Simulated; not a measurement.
# CH₃Ge+ (singlet): one geometry, many settings

What do other methods and options give for CH₃Ge+ (singlet) at this geometry, and how long do they take?

Method: the settings change from run to run; program: unnamed code, Gaussian basis.

18 further runs of the same task are left out: 5 that didn't finish, 13 set aside as unsound or not needed.

### 1 What is computed

The geometry is a PBE0/def2-TZVP stationary point (not a proven minimum) of the parent state, kept for this charge and spin. No spin-orbit coupling is included. The filled d shell of Ge may be among the frozen orbitals whatever the setting's name suggests; the logs give the count.

5 atoms, charge 1, spin multiplicity 1.

Atoms are counted from 1 here; the program's logs count them from 0.

Bond lengths: Ge1–C2 1.750 Å, Ge1–H3 1.529 Å, Ge1–H4 1.522 Å, C2–H5 1.077 Å. Angles: C2–Ge1–H3 123.1°, C2–Ge1–H4 120.6°, H3–Ge1–H4 116.3°, Ge1–C2–H5 152.0°.

### 2 MP2 on RHF/cc-pVDZ

The input, in.yaml:

```yaml
crystal:
  periodic: [false, false, false]
  atoms:
    - {symbol: Ge, position_ang: [0.000000, 0.009227, 0.252245]}
    - {symbol: C, position_ang: [0.000000, -0.092669, -1.495242]}
    - {symbol: H, position_ang: [0.000000, 1.336281, 1.011005]}
    - {symbol: H, position_ang: [0.000000, -1.253031, 1.102338]}
    - {symbol: H, position_ang: [0.000000, 0.356035, -2.474658]}
basis:
  gaussian: {orbitals: cc-pVDZ}
total_charge: 1
magnetization: {spin_polarized: false}
correlation: {method: mp2, electrons: valence}
scf: {lower_state_search: full}
```

Command:

```sh
> dft run in.yaml --threads 1 --pin off --events-out ev --progress --plain --max-ram 2393MiB
```

Log:

```text
Functional definition: HF
  name "HF"
  cite "Fock, Z. Phys. 61, 126 (1930) doi:10.1007/BF01340294"
  parent pbe
  exchange = exact_x
  correlation = 0
590 factors; integrals over basis functions are off by at most 1.0e-3 eV
mean field evaluation 1: about -57535.8179 eV, gradient 2.5e1 eV
mean field evaluation 2: about -57535.8202 eV, gradient 2.5e1 eV
mean field evaluation 4: about -57538.4421 eV, gradient 2.9e0 eV
mean field evaluation 8: about -57538.5294 eV, gradient 6.8e-2 eV
mean field evaluation 16: about -57537.7690 eV, gradient 5.8e0 eV
mean field -57538.52947973 eV, -2114.5019573641 hartree, gradient 2.9e-6 eV, S^2 0.000000; 3 other end points of the search recorded, 0 dependent functions left out; unrestricted orbitals would lower it
10 core orbitals not correlated: weight in the atoms' cores, before any rotation towards them, 1.000 or more for the frozen orbitals, at most 0.000 for the correlated occupied ones
reference -57538.52947973 eV, -2114.5019573641 hartree; 10, 10 occupied and 36, 36 virtual orbitals, 590 factors
second order -5.47243718 eV of doubles, -0.00000000 eV of singles
Total energy: -57544.00191691 eV, -2114.7030657211 hartree
```

It took 0.75 s on 1 thread of Arm Neoverse V2, shared host.

### 3 NEVPT4(SD)(2,2)/6-31G

in.yaml: that of step 2 with these lines changed.

```diff
@@ -9,6 +9,5 @@
 basis:
-  gaussian: {orbitals: cc-pVDZ}
+  gaussian: {orbitals: 6-31G}
 total_charge: 1
-magnetization: {spin_polarized: false}
-correlation: {method: mp2, electrons: valence}
-scf: {lower_state_search: full}
+correlation: {method: fic_nevpt4_sd, electrons: outside_noble_gas, active_space: {window: {electrons: 2, orbitals: 2}}}
+scf: {lower_state_search: off}
```

The command is unchanged.

Log, cut to the lines that bear on the results:

```text
Functional definition: HF
  name "HF"
  cite "Fock, Z. Phys. 61, 126 (1930) doi:10.1007/BF01340294"
  parent pbe
[...]
473 factors; integrals over basis functions are off by at most 4.5e-4 eV
[...]
mean field -57529.44707350 eV, -2114.1681850913 hartree, gradient 1.7e-6 eV, S^2 0.000000; 0 other end points of the search recorded, 0 dependent functions left out
reference -57529.44707350 eV, -2114.1681850913 hartree; 20, 20 occupied and 24, 24 virtual orbitals, 473 factors
state -57530.00555728 eV, -2114.1887089918 hartree
state -57530.00555728 eV, -2114.1887089918 hartree; corrected -57533.48054164 eV, -2114.3164123115 hartree
Total energy: -57533.48054164 eV, -2114.3164123115 hartree
Checks for a lower state left out: stability, starts, cluster_reference, orbital_swaps, neighbouring_geometries, increment
```

It took 1.1 s on 1 thread of Arm Neoverse V2, shared host.

From the report: 4 determinants; active occupations 1.93, 0.07.

### 4 HF/STO-3G

in.yaml: that of step 3 with these lines changed.

```diff
@@ -9,5 +9,6 @@
 basis:
-  gaussian: {orbitals: 6-31G}
+  gaussian: {orbitals: STO-3G}
 total_charge: 1
-correlation: {method: fic_nevpt4_sd, electrons: outside_noble_gas, active_space: {window: {electrons: 2, orbitals: 2}}}
-scf: {lower_state_search: off}
+magnetization: {spin_polarized: false}
+hamiltonian: {xc: hf}
+output: {orbitals: {seedname: orbitals}}
```

The command is unchanged.

Log:

```text
Functional definition: HF
  name "HF"
  cite "Fock, Z. Phys. 61, 126 (1930) doi:10.1007/BF01340294"
  parent pbe
  exchange = exact_x
  correlation = 0
283 factors; integrals over basis functions are off by at most 3.1e-5 eV
mean field evaluation 1: about -56885.3808 eV, gradient 1.0e1 eV
mean field evaluation 2: about -56885.3908 eV, gradient 1.0e1 eV
mean field evaluation 4: about -56886.0688 eV, gradient 1.8e0 eV
mean field evaluation 8: about -56886.0896 eV, gradient 3.6e-3 eV
mean field -56886.08961372 eV, -2090.5252345277 hartree, gradient 6.3e-6 eV, S^2 0.000000; 0 other end points of the search recorded, 0 dependent functions left out
reference -56886.08961372 eV, -2090.5252345277 hartree; 20, 20 occupied and 6, 6 virtual orbitals, 283 factors
Total energy: -56886.08961372 eV, -2090.5252345277 hartree
```

Wall time 0.12 s (1 thread of Arm Neoverse V2, shared host).

### 5 MP2 on UHF/cc-pVDZ

in.yaml: that of step 4 with these lines changed.

```diff
@@ -9,6 +9,6 @@
 basis:
-  gaussian: {orbitals: STO-3G}
+  gaussian: {orbitals: cc-pVDZ}
 total_charge: 1
-magnetization: {spin_polarized: false}
-hamiltonian: {xc: hf}
-output: {orbitals: {seedname: orbitals}}
+magnetization: {spin_polarized: true, initial_magnetization: 0}
+correlation: {method: mp2, electrons: outside_noble_gas}
+accuracy: high
```

Launched as before.

Log, cut to the lines that bear on the results:

```text
Functional definition: HF
  name "HF"
  cite "Fock, Z. Phys. 61, 126 (1930) doi:10.1007/BF01340294"
  parent pbe
[...]
1199 factors; integrals over basis functions are off by at most 4.4e-9 eV
[...]
mean field -57539.37885512 eV, -2114.5331713338 hartree, gradient 1.4e-8 eV, S^2 1.011558; 12 other end points of the search recorded, 0 dependent functions left out
15 core orbitals not correlated: weight in the atoms' cores, before any rotation towards them, 0.999 or more for the frozen orbitals, at most 0.001 for the correlated occupied ones
reference -57539.37885512 eV, -2114.5331713338 hartree; 5, 5 occupied and 36, 36 virtual orbitals, 1199 factors
second order -4.30682129 eV of doubles, -0.00000000 eV of singles
Total energy: -57543.68567641 eV, -2114.6914440970 hartree
```

It took 6.5 s on 1 thread of Arm Neoverse V2, shared host.

From the report: ⟨S²⟩ of the determinant 1.012 (pure singlet: 0.00). The determinant is far from a pure spin state, so its energy mixes those of several spin states (harmless only where they are near-degenerate, as at dissociation).

### 6 CISD/cc-pVTZ

in.yaml: that of step 5 with these lines changed.

```diff
@@ -9,6 +9,4 @@
 basis:
-  gaussian: {orbitals: cc-pVDZ}
+  gaussian: {orbitals: cc-pVTZ}
 total_charge: 1
-magnetization: {spin_polarized: true, initial_magnetization: 0}
-correlation: {method: mp2, electrons: outside_noble_gas}
-accuracy: high
+correlation: {active_space: {ras: {orbitals: [5, 0, 95], electrons: 10, max_holes: 2, max_particles: 2}, fixed_orbitals: true}}
```

Launched as before.

Log:

```text
Functional definition: HF
  name "HF"
  cite "Fock, Z. Phys. 61, 126 (1930) doi:10.1007/BF01340294"
  parent pbe
  exchange = exact_x
  correlation = 0
681 factors; integrals over basis functions are off by at most 1.5e-3 eV
mean field evaluation 1: about -57537.3562 eV, gradient 3.0e1 eV
mean field evaluation 2: about -57537.4072 eV, gradient 3.0e1 eV
mean field evaluation 4: about -57540.6962 eV, gradient 3.5e0 eV
mean field evaluation 8: about -57540.8128 eV, gradient 5.2e-1 eV
mean field evaluation 16: about -57540.6462 eV, gradient 3.1e0 eV
mean field evaluation 32: about -57540.8155 eV, gradient 9.1e-6 eV
mean field -57540.81551840 eV, -2114.5859677355 hartree, gradient 9.1e-6 eV, S^2 0.000000; 3 other end points of the search recorded, 0 dependent functions left out
reference -57540.81551840 eV, -2114.5859677355 hartree; 20, 20 occupied and 95, 95 virtual orbitals, 681 factors
state -57547.29460788 eV, -2114.8240698824 hartree
Total energy: -57547.29460788 eV, -2114.8240698824 hartree
```

Wall time 10 s (1 thread of Arm Neoverse V2, shared host); peak memory 0.63 GiB.

From the report: 163,932 determinants.

### 7 BCCD/def2-SVP

in.yaml: that of step 6 with these lines changed.

```diff
@@ -9,4 +9,7 @@
 basis:
-  gaussian: {orbitals: cc-pVTZ}
+  gaussian: {orbitals: def2-SVP}
 total_charge: 1
-correlation: {active_space: {ras: {orbitals: [5, 0, 95], electrons: 10, max_holes: 2, max_particles: 2}, fixed_orbitals: true}}
+magnetization: {spin_polarized: true, initial_magnetization: 0}
+hamiltonian: {xc: {name: r2SCAN}}
+correlation: {method: bccd, electrons: outside_noble_gas}
+output: {forces: true}
```

Launched as before.

Log, cut to the lines that bear on the results:

```text
Functional definition: r2SCAN
  name "r2SCAN"
  cite "Furness, Kaplan, Ning, Perdew & Sun, J. Phys. Chem. Lett. 11, 8208 (2020) doi:10.1021/acs.jpclett.0c02405"
  cite "Furness, Kaplan, Ning, Perdew & Sun, J. Phys. Chem. Lett. 11, 9248 (2020) doi:10.1021/acs.jpclett.0c03077"
  parent r2scan
[...]
619 factors; integrals over basis functions are off by at most 1.2e-3 eV
[...]
mean field -57582.46386040 eV, -2116.1165160737 hartree, gradient 2.6e-6 eV, S^2 0.867164; 8 other end points of the search recorded, 0 dependent functions left out
15 core orbitals not correlated: weight in the atoms' cores, before any rotation towards them, 0.998 or more for the frozen orbitals, at most 0.001 for the correlated occupied ones
reference -57531.41655322 eV, -2114.2405621360 hartree; 5, 5 occupied and 41, 41 virtual orbitals, 619 factors
second order -4.84887286 eV of doubles, -0.32448737 eV of singles
cycle   1  -5.64123485 eV  change   -4.7e-1 eV  update   7.1e-2
[...]
cycle  24  -5.98108649 eV  change    2.9e-7 eV  update   1.0e-7
WARN: the results are in doubt because among natural orbitals full CI differs from the method by +0.418 eV
[...]
Total energy: -57537.39763971 eV, -2114.4603630105 hartree
Atom 0 at     0.000000     0.009227     0.252245 Å, force    -0.000000    -0.131325     3.325453 eV/Å
Atom 1 at     0.000000    -0.092669    -1.495242 Å, force    -0.000000     0.161423    -2.223835 eV/Å
Atom 2 at     0.000000     1.336281     1.011005 Å, force    -0.000000     0.087463    -0.251468 eV/Å
Atom 3 at     0.000000    -1.253031     1.102338 Å, force     0.000001    -0.080969    -0.134975 eV/Å
Atom 4 at     0.000000     0.356035    -2.474658 Å, force     0.000000    -0.036592    -0.715175 eV/Å
Dipole moment:    -0.000000     0.078053    -0.146678 e Å
In doubt: among natural orbitals full CI differs from the method by +0.418 eV
```

Run time: 35 s. Hardware: 1 thread of Arm Neoverse V2, shared host; peak memory 0.26 GiB.

From the report: ⟨S²⟩ of the determinant 0.867 (pure singlet: 0.00); correlation -5.9811 eV; largest double amplitude 0.12. The determinant is far from a pure spin state, so its energy mixes those of several spin states (harmless only where they are near-degenerate, as at dissociation). Mind the lines of doubt at the end of the log.

### 8 The runs in one table

 † marks a result that the program doubts.

| level | correlated | functions | energy (eV) | time |
| --- | --- | --- | --- | --- |
| MP2 on RHF/cc-pVDZ | valence | 56 | -57544.0019 | 0.75 s |
| NEVPT4(SD)(2,2)/6-31G | outside noble gas | 44 | -57533.4805 | 1.1 s |
| HF/STO-3G |  | 26 | -56886.0896 | 0.12 s |
| MP2 on UHF/cc-pVDZ | outside noble gas | 56 | -57543.6857 | 6.5 s |
| CISD/cc-pVTZ | outside noble gas | 115 | -57547.2946 | 10 s |
| BCCD/def2-SVP (on r2SCAN orbitals) † | outside noble gas | 61 | -57537.3976 | 35 s |

### 9 Summary of results

```
quantity                                       value
    runs                                           6
quickest                           HF/STO-3G, 0.12 s
 slowest  BCCD/def2-SVP (on r2SCAN orbitals) †, 35 s
```

In words: Total energies in different bases, with other cores or another treatment of relativity can't be set against each other. BCCD/def2-SVP (on r2SCAN orbitals) † took 288 times as long as HF/STO-3G; the jobs differ in more than the method.
